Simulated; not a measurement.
# N₂ on a Si(100) slab cut from the P6_3/mmc phase: a line through a two-coordinate scan

Aim: follow the energy of N₂ on a Si(100) slab cut from the P6_3/mmc phase (16 atoms of substrate and one adsorbate in a 2 × 1 cell) along one coordinate, height of the N2 axis above the plane of Si13, with the other held at distance N17-N18 = 1.000 Å.

Computed with an electronic-structure code (DFT PBE, scalar-relativistic, plane waves, PAW, unless a step's input says otherwise).

11 further runs of the same task are left out: 1 that didn't finish, 10 set aside as unsound or not needed. Runs told in other sessions of the task aren't counted.

## (1) The system as given

The structure is monoclinic, space group Pm (No. 6). Conventional cell: a = 6.365 Å, b = 7.702 Å, c = 22.253 Å, α = 90.00°, β = 90.00°, γ = 90.00°. Si (site symmetry m) has 3 Si at 2.36 to 2.38 Å in its first shell of neighbours. Si (site symmetry 1) has 4 Si at 2.36 to 2.38 Å in its first shell of neighbours. Si (site symmetry 1) is surrounded by 4 Si at 2.31 to 2.38 Å. Only part of the 14 independent sites is listed.

Structure file:

```
Si N
1.0
     7.70216    0.00000    0.00000
     0.00000    6.36468    0.00000
     0.00000    0.00000   22.25254
Si N
16 2
Direct
  0.00000 0.93707 0.17975
  0.50000 0.93707 0.17975
  0.00000 0.56293 0.17975
  0.50000 0.56293 0.17975
  0.25000 0.43707 0.22971
  0.75000 0.43707 0.22971
  0.25000 0.06293 0.22971
  0.75000 0.06293 0.22971
  0.25000 0.93330 0.33026
  0.75000 0.93330 0.33026
  0.25000 0.56670 0.33026
  0.75000 0.56670 0.33026
  0.00000 0.42599 0.37086
  0.50000 0.42599 0.37086
  0.00000 0.07401 0.37086
  0.50000 0.07401 0.37086
  0.00000 0.34743 0.44995
  0.00000 0.50455 0.44995
```

This is the geometry of the first run shown, built on a cell relaxed beforehand with the same method.

## (2) The scan

Atoms count from 1 in the order of the input.

N2 lies flat over one site of a rigid substrate while its bond length and height are varied.

- distance N17-N18: 8 values from 1.000 to 3.000 Å
- height of the N2 axis above the plane of Si13: 8 values from 0.80 to 3.60 Å

Nothing else is relaxed. Points are written as (first, second).

## (3) Point (1.000 Å, 1.76 Å)

A dipole layer in the vacuum cancels the field that periodic copies would set up if the slab's two faces differ.

File input.yaml:

```yaml
crystal:
  lattice:
    - [7.7021642883, 0.0, 0.0]
    - [0.0, 6.3646813592, 0.0]
    - [0.0, 0.0, 22.252543418]
  atoms:
    - { symbol: Si, position: [0.0, 0.9370679227, 0.179754733] }
    - { symbol: Si, position: [0.5, 0.9370679227, 0.179754733] }
    - { symbol: Si, position: [0.0, 0.5629320773, 0.179754733] }
    - { symbol: Si, position: [0.5, 0.5629320773, 0.179754733] }
    - { symbol: Si, position: [0.25, 0.4370679227, 0.2297135909] }
    - { symbol: Si, position: [0.75, 0.4370679227, 0.2297135909] }
    - { symbol: Si, position: [0.25, 0.0629320773, 0.2297135909] }
    - { symbol: Si, position: [0.75, 0.0629320773, 0.2297135909] }
    - { symbol: Si, position: [0.25, 0.9333044641, 0.3302593493] }
    - { symbol: Si, position: [0.75, 0.9333044641, 0.3302593493] }
    - { symbol: Si, position: [0.25, 0.5666955359, 0.3302593493] }
    - { symbol: Si, position: [0.75, 0.5666955359, 0.3302593493] }
    - { symbol: Si, position: [0.0, 0.4259907503, 0.3708584346] }
    - { symbol: Si, position: [0.5, 0.4259907503, 0.3708584346] }
    - { symbol: Si, position: [0.0, 0.0740092497, 0.3708584346] }
    - { symbol: Si, position: [0.5, 0.0740092497, 0.3708584346] }
    - { symbol: "N", position: [0.0, 0.3474322221, 0.4499505171] }
    - { symbol: "N", position: [0.0, 0.5045492785, 0.4499505171] }
basis:
  ecutwfc: 420
kpoints:
  mp_grid: { grid: [4, 4, 1] }
hamiltonian:
  xc: pbe
  pseudopotentials: { kind: paw, paw: { folder: soft_1 } }
scf:
  occupations: { method: gaussian, width: 0.05 }
output:
  forces: true
  eigenvalues: true
efield:
  axis: 3
  dipole_correction: true
  ramp_width: 0.04
```

Started as:

```sh
$ dft run input.yaml --threads 1 --pin off --max-ram 3072MiB --backend cpu --events-out ev --progress --plain --runs-dir out
```

The log of the run, cut to the lines that bear on the results:

```text
Warning: RAYON_NUM_THREADS=1 ignored (pool sized by the plan → 1); use --threads N
[...]
Pseudopotentials: kind: paw
Pseudopotential: Si, paw, valence charge 4, recommended cutoff 420 eV (normal), <dir>
Pseudopotential: N, paw, valence charge 5, recommended cutoff 420 eV (normal), <dir>
Functional definition: PBE
[...]
Crystal: 18 atoms, lattice volume = 1090.860 Å³
Basis set: ecut = 420 eV, 21327 PW (Γ), exchange–correlation on 108×90×300 points (8 copies of the dense FFT grid, shifted against one another)
Bands: 55, of which v1, the nominal top of the filled ones, is band 37 counted from 1 (36 counted from 0)
Symmetry: 2 space group operations
Space group: Pm (ITA 6), of the structure as read, at distance tolerance 1.0e-4 Å
k-points: 9 of 16 (time reversal used)
[...]
SCF iter   1: F=—  HF=-10932.136997 eV  |F-HF|=—  |Δ(HF+E_count)|=         —  Δρ=3.41e-2  dr2=1.33e1  ethr=3.10e-3  p=-0.000 e·Å  D=-4.95e-8 V/Å  ΔV_dip=0.00 eV  dr2_dipole=3.04e-1  V_vac-E_F(+/−)=5.97/5.97 eV  ⟨swp⟩=9.1  Hψ=3150  notcnv=0  defer=24
[...]
SCF iter  11: F=-10928.366028 eV  HF=-10928.366028 eV  |F-HF|=2.38e-9  |Δ(HF+E_count)|=   9.41e-8  Δρ=1.15e-6  dr2=6.40e-8  ethr=1.35e-10  p=0.307 e·Å  D=5.10e-2 V/Å  ΔV_dip=-1.13 eV  dr2_dipole=1.17e-8  V_vac-E_F(+/−)=3.63/4.76 eV  ⟨swp⟩=24.9  Hψ=4303  notcnv=0
[...]
SCF converged after 11 iterations
Free energy (F): -10928.366028 eV
[...]
E sigma→0 (E₀):  -10928.361602 eV
Entropy (-TS):   -0.008853 eV (-0.492 meV/atom)
Fermi energy:    -0.854799 eV
Dipole field:    D = 0.050916 V/Å  (p = 0.306945 e·Å, saw-weighted, corrected)
Work function:   Φ+ = 3.6296 eV   Φ− = 4.7626 eV
Levels:          The Fermi level and band energies are counted from a zero that moves with the ramp; work functions are not
[...]
--- Forces (eV/Å), atoms counted from 1 ---
  atom   1  Si     0.00000000    -0.70980902     0.51945275
  atom   2  Si     0.00000000    -0.61720943     0.61734780
  atom   3  Si     0.00000000     0.76951141     0.61865239
  atom   4  Si     0.00000000     0.56482266     0.45536894
  atom   5  Si    -0.00104555     0.06078822    -0.45028901
  atom   6  Si     0.00104555     0.06078822    -0.45028901
  atom   7  Si    -0.03950990    -0.05997498    -0.61873609
  atom   8  Si     0.03950990    -0.05997498    -0.61873609
[...]
--- Band table (eV; the first three rows and the last of 9) ---
[...]
```

It took 48 s on 1 thread of Arm Neoverse V2, shared host; peak memory 1 GiB.

From the log: work function 3.63 eV (top face), 4.76 eV (bottom face); dipole along +c 0.307 e·Å per cell.

## (4) Point (1.000 Å, 2.08 Å)

input.yaml, as its differences from that of step 3:

```diff
@@ -22,4 +22,4 @@
     - { symbol: Si, position: [0.5, 0.0740092497, 0.3708584346] }
-    - { symbol: "N", position: [0.0, 0.3474322221, 0.4499505171] }
-    - { symbol: "N", position: [0.0, 0.5045492785, 0.4499505171] }
+    - { symbol: "N", position: [0.0, 0.3474322221, 0.4643308957] }
+    - { symbol: "N", position: [0.0, 0.5045492785, 0.4643308957] }
 basis:
```

Started as:

```sh
$ dft run input.yaml --threads 1 --pin off --max-ram 3072MiB --backend cpu --events-out ev --progress --plain --runs-dir out
```

The log of the run, cut to the lines that bear on the results:

```text
Warning: RAYON_NUM_THREADS=1 ignored (pool sized by the plan → 1); use --threads N
[...]
[... 4 set-up lines as earlier in the session ...]
[...]
Crystal: 18 atoms, lattice volume = 1090.860 Å³
Basis set: ecut = 420 eV, 21327 PW (Γ), exchange–correlation on 108×90×300 points (8 copies of the dense FFT grid, shifted against one another)
Bands: 55, of which v1, the nominal top of the filled ones, is band 37 counted from 1 (36 counted from 0)
[... 2 set-up lines as earlier in the session ...]
k-points: 9 of 16 (time reversal used)
[...]
SCF converged after 12 iterations
Free energy (F): -10929.898424 eV
[...]
E sigma→0 (E₀):  -10929.893162 eV
Entropy (-TS):   -0.010524 eV (-0.585 meV/atom)
Fermi energy:    -0.852769 eV
Dipole field:    D = 0.051661 V/Å  (p = 0.311438 e·Å, saw-weighted, corrected)
Work function:   Φ+ = 3.5971 eV   Φ− = 4.7467 eV
Levels:          The Fermi level and band energies are counted from a zero that moves with the ramp; work functions are not
[...]
--- Forces (eV/Å), atoms counted from 1 ---
  atom   1  Si     0.00000000    -0.72673016     0.55084724
  atom   2  Si     0.00000000    -0.64867753     0.69234236
  atom   3  Si     0.00000000     0.78439220     0.60920721
  atom   4  Si     0.00000000     0.56960469     0.41867192
  atom   5  Si    -0.06042591    -0.01426800    -0.48039271
  atom   6  Si     0.06042591    -0.01426800    -0.48039271
  atom   7  Si    -0.01219330    -0.03205548    -0.63851867
  atom   8  Si     0.01219330    -0.03205548    -0.63851867
[...]
--- Band table (eV; the first three rows and the last of 9) ---
[...]
```

It took 48 s on 1 thread of Arm Neoverse V2, shared host; peak memory 1 GiB.

From the log: work function 3.60 eV (top face), 4.75 eV (bottom face); dipole along +c 0.311 e·Å per cell.

## (5) Grid point (1.000 Å, 2.60 Å)

input.yaml, as its differences from that of step 4:

```diff
@@ -22,4 +22,4 @@
     - { symbol: Si, position: [0.5, 0.0740092497, 0.3708584346] }
-    - { symbol: "N", position: [0.0, 0.3474322221, 0.4643308957] }
-    - { symbol: "N", position: [0.0, 0.5045492785, 0.4643308957] }
+    - { symbol: "N", position: [0.0, 0.3474322221, 0.487699011] }
+    - { symbol: "N", position: [0.0, 0.5045492785, 0.487699011] }
 basis:
```

Started as:

```sh
$ dft run input.yaml --threads 1 --pin off --max-ram 3072MiB --backend cpu --events-out ev --progress --plain --runs-dir out
```

The log of the run, cut to the lines that bear on the results:

```text
Warning: RAYON_NUM_THREADS=1 ignored (pool sized by the plan → 1); use --threads N
[...]
[... 4 set-up lines as earlier in the session ...]
[...]
Crystal: 18 atoms, lattice volume = 1090.860 Å³
Basis set: ecut = 420 eV, 21327 PW (Γ), exchange–correlation on 108×90×300 points (8 copies of the dense FFT grid, shifted against one another)
Bands: 55, of which v1, the nominal top of the filled ones, is band 37 counted from 1 (36 counted from 0)
[... 2 set-up lines as earlier in the session ...]
k-points: 9 of 16 (time reversal used)
[...]
SCF converged after 11 iterations
Free energy (F): -10931.280044 eV
[...]
E sigma→0 (E₀):  -10931.275032 eV
Entropy (-TS):   -0.010023 eV (-0.557 meV/atom)
Fermi energy:    -1.055923 eV
Dipole field:    D = 0.031745 V/Å  (p = 0.191373 e·Å, saw-weighted, corrected)
Work function:   Φ+ = 4.0347 eV   Φ− = 4.7411 eV
Levels:          The Fermi level and band energies are counted from a zero that moves with the ramp; work functions are not
[...]
--- Forces (eV/Å), atoms counted from 1 ---
  atom   1  Si     0.00000000    -0.78760964     0.63047341
  atom   2  Si     0.00000000    -0.74544773     0.69129079
  atom   3  Si     0.00000000     0.80064721     0.63310890
  atom   4  Si     0.00000000     0.70182418     0.53792357
  atom   5  Si    -0.02742434     0.00444320    -0.59873657
  atom   6  Si     0.02742434     0.00444320    -0.59873657
  atom   7  Si     0.01727156    -0.02442970    -0.63958683
  atom   8  Si    -0.01727156    -0.02442970    -0.63958683
[...]
--- Band table (eV; the first three rows and the last of 9) ---
[...]
```

Run time: 45 s. Hardware: 1 thread of Arm Neoverse V2, shared host; peak memory 1 GiB.

This gives work function 4.03 eV (top face), 4.74 eV (bottom face); dipole along +c 0.191 e·Å per cell.

## (6) The run at (1.000 Å, 3.00 Å)

input.yaml, as its differences from that of step 5:

```diff
@@ -22,4 +22,4 @@
     - { symbol: Si, position: [0.5, 0.0740092497, 0.3708584346] }
-    - { symbol: "N", position: [0.0, 0.3474322221, 0.487699011] }
-    - { symbol: "N", position: [0.0, 0.5045492785, 0.487699011] }
+    - { symbol: "N", position: [0.0, 0.3474322221, 0.5056744843] }
+    - { symbol: "N", position: [0.0, 0.5045492785, 0.5056744843] }
 basis:
```

Started as:

```sh
$ dft run input.yaml --threads 1 --pin off --max-ram 3072MiB --backend cpu --events-out ev --progress --plain --runs-dir out
```

The log of the run, cut to the lines that bear on the results:

```text
Warning: RAYON_NUM_THREADS=1 ignored (pool sized by the plan → 1); use --threads N
[...]
[... 4 set-up lines as earlier in the session ...]
[...]
Crystal: 18 atoms, lattice volume = 1090.860 Å³
Basis set: ecut = 420 eV, 21327 PW (Γ), exchange–correlation on 108×90×300 points (8 copies of the dense FFT grid, shifted against one another)
Bands: 55, of which v1, the nominal top of the filled ones, is band 37 counted from 1 (36 counted from 0)
[... 2 set-up lines as earlier in the session ...]
k-points: 9 of 16 (time reversal used)
[...]
SCF converged after 11 iterations
Free energy (F): -10931.772628 eV
[...]
E sigma→0 (E₀):  -10931.768458 eV
Entropy (-TS):   -0.008338 eV (-0.463 meV/atom)
Fermi energy:    -1.180604 eV
Dipole field:    D = 0.018896 V/Å  (p = 0.113913 e·Å, saw-weighted, corrected)
Work function:   Φ+ = 4.3264 eV   Φ− = 4.7469 eV
Levels:          The Fermi level and band energies are counted from a zero that moves with the ramp; work functions are not
[...]
--- Forces (eV/Å), atoms counted from 1 ---
  atom   1  Si     0.00000000    -0.80455906     0.64752947
  atom   2  Si     0.00000000    -0.78639690     0.66584242
  atom   3  Si     0.00000000     0.80884492     0.64745421
  atom   4  Si     0.00000000     0.77215434     0.61605735
  atom   5  Si    -0.00843733     0.02016931    -0.62309953
  atom   6  Si     0.00843733     0.02016931    -0.62309953
  atom   7  Si     0.00788109    -0.02716425    -0.63488863
  atom   8  Si    -0.00788109    -0.02716425    -0.63488863
[...]
--- Band table (eV; the first three rows and the last of 9) ---
[...]
```

Run time: 44 s. Hardware: 1 thread of Arm Neoverse V2, shared host; peak memory 1 GiB.

Read from this run: work function 4.33 eV (top face), 4.75 eV (bottom face); dipole along +c 0.114 e·Å per cell.

## (7) The run at (1.000 Å, 3.60 Å)

input.yaml, as its differences from that of step 6:

```diff
@@ -22,4 +22,4 @@
     - { symbol: Si, position: [0.5, 0.0740092497, 0.3708584346] }
-    - { symbol: "N", position: [0.0, 0.3474322221, 0.5056744843] }
-    - { symbol: "N", position: [0.0, 0.5045492785, 0.5056744843] }
+    - { symbol: "N", position: [0.0, 0.3474322221, 0.5326376943] }
+    - { symbol: "N", position: [0.0, 0.5045492785, 0.5326376943] }
 basis:
```

Started as:

```sh
$ dft run input.yaml --threads 1 --pin off --max-ram 3072MiB --backend cpu --events-out ev --progress --plain --runs-dir out
```

The log of the run, cut to the lines that bear on the results:

```text
Warning: RAYON_NUM_THREADS=1 ignored (pool sized by the plan → 1); use --threads N
[...]
[... 4 set-up lines as earlier in the session ...]
[...]
Crystal: 18 atoms, lattice volume = 1090.860 Å³
Basis set: ecut = 420 eV, 21327 PW (Γ), exchange–correlation on 108×90×300 points (8 copies of the dense FFT grid, shifted against one another)
Bands: 55, of which v1, the nominal top of the filled ones, is band 37 counted from 1 (36 counted from 0)
[... 2 set-up lines as earlier in the session ...]
k-points: 9 of 16 (time reversal used)
[...]
SCF converged after 11 iterations
Free energy (F): -10932.012683 eV
[...]
E sigma→0 (E₀):  -10932.008970 eV
Entropy (-TS):   -0.007426 eV (-0.413 meV/atom)
Fermi energy:    -1.264778 eV
Dipole field:    D = 0.009764 V/Å  (p = 0.058864 e·Å, saw-weighted, corrected)
Work function:   Φ+ = 4.5324 eV   Φ− = 4.7497 eV
Levels:          The Fermi level and band energies are counted from a zero that moves with the ramp; work functions are not
[...]
--- Forces (eV/Å), atoms counted from 1 ---
  atom   1  Si     0.00000000    -0.81169767     0.65427912
  atom   2  Si     0.00000000    -0.80640078     0.65534149
  atom   3  Si     0.00000000     0.81210752     0.65508491
  atom   4  Si     0.00000000     0.80448118     0.65083810
  atom   5  Si    -0.00042912     0.03025953    -0.62908267
  atom   6  Si     0.00042912     0.03025953    -0.62908267
  atom   7  Si     0.00131918    -0.03062379    -0.62896551
  atom   8  Si    -0.00131918    -0.03062379    -0.62896551
[...]
--- Band table (eV; the first three rows and the last of 9) ---
[...]
```

Wall time 47 s (1 thread of Arm Neoverse V2, shared host); peak memory 1 GiB.

Read from this run: work function 4.53 eV (top face), 4.75 eV (bottom face); dipole along +c 0.059 e·Å per cell.

## (8) What came out

```
height of the N2 axis above the plane of Si13 (Å)  step  energy (eV)  slope (eV per Å)
                                             1.44     –          8.1             −24.3
                                             1.76     3          3.6              −7.2
                                             2.08     4          2.1              −3.5
                                             2.60     5          0.7              −1.8
                                             3.00     6         0.24              −0.8
                                             3.60     7          0.0              −0.2
```

Energies count from the lowest point of the line. Rows without a step come from runs not printed here or follow by symmetry. Slopes come from the forces (and the stress, where the cell changes), not from differences of energies.

Along this line the energy keeps falling to 3.60 Å, the edge of the range. The highest point computed, at 1.44 Å, lies 8.1 eV above the lowest. This is one cut through a surface in two coordinates; the map's lowest point lies off it. The runs have no spin polarisation; an open-shell atom or a torn bond's fragment regains its moment more than about 2.3 Å from its partners, so points where that holds lie too high, by up to some tenths of an eV; an intact closed-shell molecule is not affected. The final runs have no spin polarisation, so a magnetic state may lie lower. Where forces pass 15 eV/Å atoms stand far too close, the PAW spheres overlap strongly and those numbers are rough.
